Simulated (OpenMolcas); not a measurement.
# Tc³⁺ among point charges: CASSCF and CASPT2 levels and susceptibility

Aim: the splitting of the states of Tc³⁺ in the field of 3 point charges, its lowest levels with spin-orbit coupling and its magnetic susceptibility.

Program: OpenMolcas 26.06. Level of theory: state-averaged CASSCF and CASPT2, spin-orbit coupling by RASSI with atomic mean-field integrals. These are calculated values, not measurements, unless marked.

### 1 The atom as given

| Property | Result |
| --- | --- |
| Species | Tc³⁺ (technetium, Z = 43, 40 electrons) |
| Basis | ANO-RCC-VDZP [6s5p3d1f], 43 functions |
| Scalar Hamiltonian | DKH2, point nucleus |
| Inactive shells | 1s 2s 2p 3s 3p 3d 4s 4p |
| Active space | 4 electrons in 5 orbitals (4d) |
| Some configurations of this space | 4d⁴ |
| Orbitals | optimised for each spin and parity, averaged over all roots |

The outer shells:

4d4
```
4d [↑ ][↑ ][↑ ][↑ ][  ]
```

The ion sits among 3 point charges of -1 e arranged as a planar triangle (D3h), 2.33 Å from the ion.

The work runs as a chain of OpenMolcas steps in one folder; each step below is one input file. Labels, J, g values, rates, χT and fits are worked out afterwards by a script from the matrices that RASSI stores.

### 2 GATEWAY and SEWARD: basis and integrals

a.inp

```
&GATEWAY
Coord
1

Tc 0.0 0.0 0.0
Basis=ANO-RCC-VDZP
Group=NoSym
NoMove
AngMom=0.0 0.0 0.0
AMFI
XField
3 Angstrom 0
2.330000 0.000000 0.000000 -1.000000
-1.165000 2.017839 0.000000 -1.000000
-1.165000 -2.017839 0.000000 -1.000000
&SEWARD
```

Command:

```
$ OMP_NUM_THREADS=1 MOLCAS_MEM=1689 MOLCAS_PROJECT=a pymolcas a.inp > a.log
```

Output:

```text
Basis set label: TC.ANO-RCC...6S5P3D1F.

      Electronic valence basis set:
      ------------------
      Associated Effective Charge  43.000000 au
      Associated Actual Charge     43.000000 au
      Nuclear Model: Point charge

      Shell  nPrim  nBasis  Cartesian Spherical Contaminant
         s      21       6        X
         p      18       5        X
         d      13       3                 X
         f       6       1                 X
                  Relativistic Douglas-Kroll-Hess integrals:
                    - DKH order of Hamiltonian: 2
                    - DKH order of Properties : 0
                  Atomic mean-field integrals
```

### 3 Reference wave functions, quintets, 5 roots

a.inp

```
&RASSCF
FileOrb=start.orb
Symmetry=1
Spin=5
nActEl=4 0 0
Inactive=18
Ras2=5
CIRoot=5 5 1
SDav=5
CIMx=300
Iter=120 100
PrWF=0.3
OrbListing=Nothing
MaxOrb=0
>>> COPY $Project.JobIph JOB001
```

start.orb holds the contracted functions of the basis, ordered by shell, or the orbitals of the step before.

Output (excerpt; [...] marks lines left out):

```text
[...]
      Number of active orbitals                  5
[...]
      Spin quantum number                      2.0
[...]
      Active orbitals                            5
[...]
      Number of CSFs                             5
      Number of root(s) required                 5
[...]
      Convergence after  8 iterations
[...]
      Natural orbitals and occupation numbers for root  1
      sym 1:  -0.000000   1.000000   1.000000   1.000000   1.000000
      Natural orbitals and occupation numbers for root  2
      sym 1:   1.000000   1.000000   1.000000   1.000000   0.000000
      Natural orbitals and occupation numbers for root  3
      sym 1:   0.000000   1.000000   1.000000   1.000000   1.000000
::    RASSCF root number  1 Total energy:  -4282.75112275
::    RASSCF root number  2 Total energy:  -4282.75112275
::    RASSCF root number  3 Total energy:  -4282.73020895
::    RASSCF root number  4 Total energy:  -4282.73020895
::    RASSCF root number  5 Total energy:  -4282.72629514
```

### 4 Reference wave functions, triplets, 45 roots

a.inp

```
&RASSCF
FileOrb=start.orb
Symmetry=1
Spin=3
nActEl=4 0 0
Inactive=18
Ras2=5
CIRoot=45 45 1
SDav=45
CIMx=300
Iter=120 100
PrWF=0.3
OrbListing=Nothing
MaxOrb=0
>>> COPY $Project.JobIph JOB002
```

Command:

```
$ OMP_NUM_THREADS=1 MOLCAS_MEM=1689 MOLCAS_PROJECT=a pymolcas a.inp > a.log
```

Output (excerpt; [...] marks lines left out):

```text
[...]
      Number of active orbitals                  5
[...]
      Spin quantum number                      1.0
[...]
      Active orbitals                            5
[...]
      Number of CSFs                            45
      Number of root(s) required                45
[...]
      Convergence after  7 iterations
[...]
      Natural orbitals and occupation numbers for root  1
      sym 1:   1.011749   0.536392   1.011749   0.903716   0.536394
      Natural orbitals and occupation numbers for root  2
      sym 1:   1.011279   0.536179   1.011280   0.905080   0.536182
      Natural orbitals and occupation numbers for root  3
      sym 1:   0.974109   0.085054   0.973191   0.944344   1.023303
::    RASSCF root number  1 Total energy:  -4282.66659238
::    RASSCF root number  2 Total energy:  -4282.66656462
::    RASSCF root number  3 Total energy:  -4282.66630211
[...]
::    RASSCF root number 27 Total energy:  -4282.63495503
::    RASSCF root number 28 Total energy:  -4282.63495503
::    RASSCF root number 29 Total energy:  -4282.63357450
::    RASSCF root number 30 Total energy:  -4282.63350657
```

### 5 CASSCF: singlets, 50 roots

a.inp

```
&RASSCF
FileOrb=start.orb
Symmetry=1
Spin=1
nActEl=4 0 0
Inactive=18
Ras2=5
CIRoot=50 50 1
SDav=50
CIMx=300
Iter=120 100
PrWF=0.3
OrbListing=Nothing
MaxOrb=0
>>> COPY $Project.JobIph JOB003
```

Command:

```
$ OMP_NUM_THREADS=1 MOLCAS_MEM=1689 MOLCAS_PROJECT=a pymolcas a.inp > a.log
```

Output (excerpt; [...] marks lines left out):

```text
[...]
      Number of active orbitals                  5
[...]
      Spin quantum number                      0.0
[...]
      Active orbitals                            5
[...]
      Number of CSFs                            50
      Number of root(s) required                50
[...]
      Convergence after  6 iterations
[...]
      Natural orbitals and occupation numbers for root  1
      sym 1:   1.283480   0.399058   1.283480   0.634923   0.399058
      Natural orbitals and occupation numbers for root  2
      sym 1:   1.302647   0.262955   0.962364   1.026303   0.445731
      Natural orbitals and occupation numbers for root  3
      sym 1:   0.445116   0.962524   1.026303   1.302646   0.263411
::    RASSCF root number  1 Total energy:  -4282.63246312
::    RASSCF root number  2 Total energy:  -4282.63136075
::    RASSCF root number  3 Total energy:  -4282.63136075
[...]
::    RASSCF root number 27 Total energy:  -4282.58238439
::    RASSCF root number 28 Total energy:  -4282.58047153
::    RASSCF root number 29 Total energy:  -4282.57636558
::    RASSCF root number 30 Total energy:  -4282.57100960
```

### 6 State interaction with spin-orbit coupling

a.inp

```
&RASSI
NrOfJobIphs=3 5 45 50
1 2 3 4 5
1 2 3 4 5 6 7 8 9 10 11 12 13 14 15 16 17 18 19 20 21 22 23 24 25 26 27
28 29 30 31 32 33 34 35 36 37 38 39 40 41 42 43 44 45
1 2 3 4 5 6 7 8 9 10 11 12 13 14 15 16 17 18 19 20 21 22 23 24 25 26 27
28 29 30 31 32 33 34 35 36 37 38 39 40 41 42 43 44 45 46 47 48 49 50
IphNames
JOB001
JOB002
JOB003
EJob
SpinOrbit
DIPRint=1.0
SOCoupling=1000.0
Subsets=2
Property=9
'ANGMOM' 1 'ANGMOM' 2 'ANGMOM' 3 'MLTPL  1' 1 'MLTPL  1' 2 'MLTPL  1' 3
'AMFI' 1 'AMFI' 2 'AMFI' 3
SOProperty=3
'ANGMOM' 1 'ANGMOM' 2 'ANGMOM' 3
```

Output (excerpt; [...] marks lines left out):

```text
SPIN-FREE ENERGIES:
  (Shifted by EMIN (a.u.) =      -4282.7511227489)
 SF State       Relative EMIN(au)   Rel lowest level(eV)    D:o, cm**(-1)      L_eff
     1             0.0000000000        0.0000000000              0.0000         2.0
     2             0.0000000015        0.0000000406              0.0003         2.0
     3             0.0209137968        0.5690934018           4590.0478         2.0
     4             0.0209137968        0.5690934018           4590.0478         2.0
     5             0.0248276094        0.6755936678           5449.0304         2.0
     6             0.0845303735        2.3001886438          18552.2726         4.8
     7             0.0845581331        2.3009440212          18558.3651         4.8
     8             0.0848206425        2.3080872634          18615.9792         4.8
     9             0.0848206439        2.3080873019          18615.9795         4.8
    10             0.0850088112        2.3132075956          18657.2775         4.7
[...]
Eigenvalues of complex Hamiltonian:
   -----------------------------------
  (Shifted by EMIN (a.u.) =      -4282.7511227489)
 SO State       Relative EMIN(au)   Rel lowest level(eV)    D:o, cm**(-1)     J-value
     1            -0.0058603793        0.0000000000              0.0000         1.3
     2            -0.0058073397        0.0014432805             11.6408         1.4
     3            -0.0033771034        0.0675733775            545.0160         2.0
     4            -0.0033771035        0.0675733767            545.0160         2.0
     5            -0.0009437495        0.1337883115           1079.0755         2.2
     6            -0.0009437480        0.1337883514           1079.0758         2.2
     7             0.0014665838        0.1993768216           1608.0825         2.0
     8             0.0014667984        0.1993826605           1608.1296         2.0
     9             0.0038578205        0.2644456863           2132.8983         1.6
    10             0.0038578205        0.2644456863           2132.8983         1.6
    11             0.0159407019        0.5932376411           4784.7843         1.5
[...]
```

Time for these steps: 25 s (1 thread of Intel Xeon Platinum 8488C (Sapphire Rapids), shared host).

States without spin-orbit coupling:

```csv
state,degeneracy,E (cm-1),free-ion L (%)
5E,2,0,D (100)
5E,2,4590,D (100)
5A1,1,5449,D (100)
3A2,1,18552,H (81)
3A1,1,18558,H (81)
3E,2,18616,H (84)
3E,2,18657,H (81)
3A2,1,18772,H (85)
3E,2,19046,H (77)
3E,2,21221,P (50)
3A2,1,21532,P (80)
3E,2,21814,H (100)
3E,2,21841,F (86)
3A2,1,22042,F (95)
3A1,1,22055,F (95)
3E,2,23259,G (51)
3A1,1,23496,G (86)
3A2,1,23987,F (75)
3E,2,24506,F (40)
3E,2,24625,G (79)
3E,2,25496,G (77)
3A1,1,25799,G (77)
3A2,1,25814,G (77)
1A1,1,26043,I (97)
```

With spin-orbit coupling:

```tsv
E (cm-1)	Degeneracy	Label	2S+1	g
0.0	1	A1	5	
11.6	1	A2	5	
545.0	2	E	5	0.00 0.00 0.03
1079	2	E	5	0.00 0.00 4.03
1608	2		5	0.00 0.00 8.01
2133	2	E	5	0.00 0.00 11.99
4785	1	A1	5	
4827	2	E	5	0.00 0.00 4.93
5542	1	A2	5	
5563	2	E	5	0.00 0.00 3.29
5661	2	E	5	0.00 0.00 6.53
6270	2		5	0.00 0.00 9.97
6953	2	E	5	0.00 0.00 7.43
7125	2	E	5	0.00 0.00 3.74
7174	1	A1	5	
18587	2	E	3	0.00 0.00 2.24
18618	1	A1	3	
18681	2	E	3	0.00 0.00 0.58
19059	1	A1	3	
19061	1	A2	3	
19313	1	A2	3	
19460	2	E	3	0.00 0.00 2.64
19544	2	E	3	0.00 0.00 4.35
19572	1	A1	3
```

The table of states holds 24 of 66 computed; the rest, higher up, is left out. Labels of spin-orbit levels are those of the rotation subgroup (D3 for D3h). Principal g values are given for doublets only; a zero marks a field direction without first-order Zeeman splitting.

Powder χT (cm³ K/mol): 0.12 at 2 K, 0.29 at 5 K, 0.43 at 10 K, 0.51 at 20 K, 0.61 at 50 K, 0.73 at 100 K, 0.84 at 150 K, 0.95 at 200 K, 1.05 at 250 K, 1.14 at 300 K.

Orbitals of the lowest block (energies include the constant potential of the surroundings):

```csv
shell,space,energy (hartree),mean occupation,⟨r²⟩ (bohr²)
1s,inactive,-777.7787,2.000,0.00155
2s,inactive,-114.2202,2.000,0.0262
2p,inactive,-102.0875,6.000,0.0207
3s,inactive,-21.4972,2.000,0.195
3p,inactive,-17.3958,6.000,0.199
3d,inactive,-10.7393,10.000,0.189
4s,inactive,-3.7272,2.000,1.27
4p,inactive,-2.4840,6.000,1.55
4d,RAS2,,4.000,2.69
```

(Part 1 of 2 ends here.)
